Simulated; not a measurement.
# GaH− (quartet): trial inputs and their diagnosis at distance Ga1–H2 = 1.731 Å

3 inputs are run for GaH− (quartet) as typed; the log has to tell whether the result can be used and what must change.

The runs use an electronic-structure code, Gaussian basis; the settings change from run to run.

16 further runs of the same task are left out: 1 for a known fault of the program, 12 that didn't finish, 3 set aside as unsound or not needed. Runs told in other sessions of the task aren't counted.

## 1. The system

The geometry derives from a PBE0/def2-TZVPD stationary point (not a proven minimum). One bond is set to the value named and the two fragments are kept rigid. No spin-orbit coupling is included. The filled d shell of Ga may be among the frozen orbitals whatever the setting's name suggests.

2 atoms, charge -1, spin multiplicity 4.

Atoms are counted from 1 here; the program's logs count them from 0.

Bond lengths: Ga1–H2 1.731 Å.

## 2. Attempt 1

in.yaml reads:

```yaml
crystal:
  periodic: [false, false, false]
  atoms:
    - {symbol: Ga, position_ang: [0.000000, 0.000000, 0.000000]}
    - {symbol: H, position_ang: [0.000000, 0.000000, 1.731000]}
basis:
  gaussian: {orbitals: "6-31G*"}
total_charge: -1
magnetization: {spin_polarized: true, initial_magnetization: 3}
hamiltonian: {pseudopotentials: {relativity: none}}
correlation: {method: ccsd_t, electrons: all}
scf: {max_iter: 3}
```

The run is started by

```
dft run in.yaml --threads 1 --pin off --events-out ev --progress --plain --max-ram 2393MiB
```

Output:

```text
Error: invalid value for `basis.gaussian`: such a run doesn't read scf.max_iter; remove what it names
```

Wall time 0.03 s (1 thread of Arm Neoverse V1, shared host).

Diagnosis: The run was refused. The input holds a key that the program doesn't read here. To mend it, remove it or spell it as the reference does.

## 3. Attempt 2

in.yaml reads:

```yaml
crystal:
  periodic: [false, false, false]
  atoms:
    - {symbol: Ga, position_ang: [0.000000, 0.000000, 0.000000]}
    - {symbol: H, position_ang: [0.000000, 0.000000, 1.731000]}
basis:
  gaussian: {orbitals: STO-3G}
total_charge: -1
magnetization: {spin_polarized: false, initial_magnetization: 3}
correlation: {method: sc_nevpt2, electrons: valence, active_space: {window: {electrons: 5, orbitals: 5}, states: [{multiplicity: 4, weights: [-1, 1]}]}}
```

Launched as before.

Output:

```text
Error: set 0 asks for 2 states and needs as many positive weights; it has [-1.0, 1.0]
```

Run time: 0.03 s. Hardware: 1 thread of Arm Neoverse V1, shared host.

Diagnosis: The run was refused. The list of states asked for (weights, spin or count) can't be met. To mend it, mend what the message names.

## 4. Attempt 3

in.yaml reads:

```yaml
crystal:
  periodic: [false, false, false]
  atoms:
    - {symbol: Ga, position_ang: [0.000000, 0.000000, 0.000000]}
    - {symbol: H, position_ang: [0.000000, 0.000000, 1.731000]}
basis:
  gaussian: {orbitals: aug-cc-pVDZ, fitting: {mean_field: def2-universal-jkfit}}
total_charge: -1
magnetization: {spin_polarized: false, initial_magnetization: 3}
correlation: {method: fic_mrcisd_q, electrons: valence, active_space: {window: {electrons: 9, orbitals: 2}}}
scf: {lower_state_search: full}
```

Launched as before.

Output:

```text
Functional definition: HF
  name "HF"
  cite "Fock, Z. Phys. 61, 126 (1930) doi:10.1007/BF01340294"
  parent pbe
  exchange = exact_x
  correlation = 0
284 factors; integrals over basis functions are off by at most 4.6e-1 eV
mean field evaluation 1: about -52341.9533 eV, gradient 1.3e1 eV
mean field evaluation 2: about -52345.9853 eV, gradient 1.1e1 eV
mean field evaluation 4: about -52346.9474 eV, gradient 2.0e0 eV
mean field evaluation 8: about -52347.1213 eV, gradient 4.3e-4 eV
mean field evaluation 16: about -52345.8556 eV, gradient 7.4e-4 eV
mean field evaluation 32: about -52346.0941 eV, gradient 3.8e0 eV
mean field evaluation 64: about -52347.0633 eV, gradient 1.1e0 eV
mean field evaluation 96: about -52346.4343 eV, gradient 2.6e0 eV
mean field -52347.12127073 eV, -1923.7212245460 hartree, gradient 2.4e-6 eV, S^2 3.750000; 8 other end points of the search recorded, 0 dependent functions left out
reference -52347.12127073 eV, -1923.7212245460 hartree; 18, 15 occupied and 27, 30 virtual orbitals, 284 factors
Error: 9 electrons in 2 orbitals form no window around the highest filled level of the reference
```

Wall time 1.5 s (1 thread of Arm Neoverse V1, shared host).

Diagnosis: The run stopped with an error. The active window can't be built from these electrons and orbitals. To mend it, choose counts that fit the spin, the electrons and the basis.

## 5. Summary

```csv
attempt,level,ended,cause,time
1,CCSD(T) on UHF/6-31G*,refused,the input holds a key that the program doesn't read here,0.03 s
2,"NEVPT2(5,5)/STO-3G",refused,"the list of states asked for (weights, spin or count) can't be met",0.03 s
3,"MRCISD+Q(9,2)/aug-cc-pVDZ",stopped by an error,the active window can't be built from these electrons and orbitals,1.5 s
```

2 refused, 1 stopped by an error.
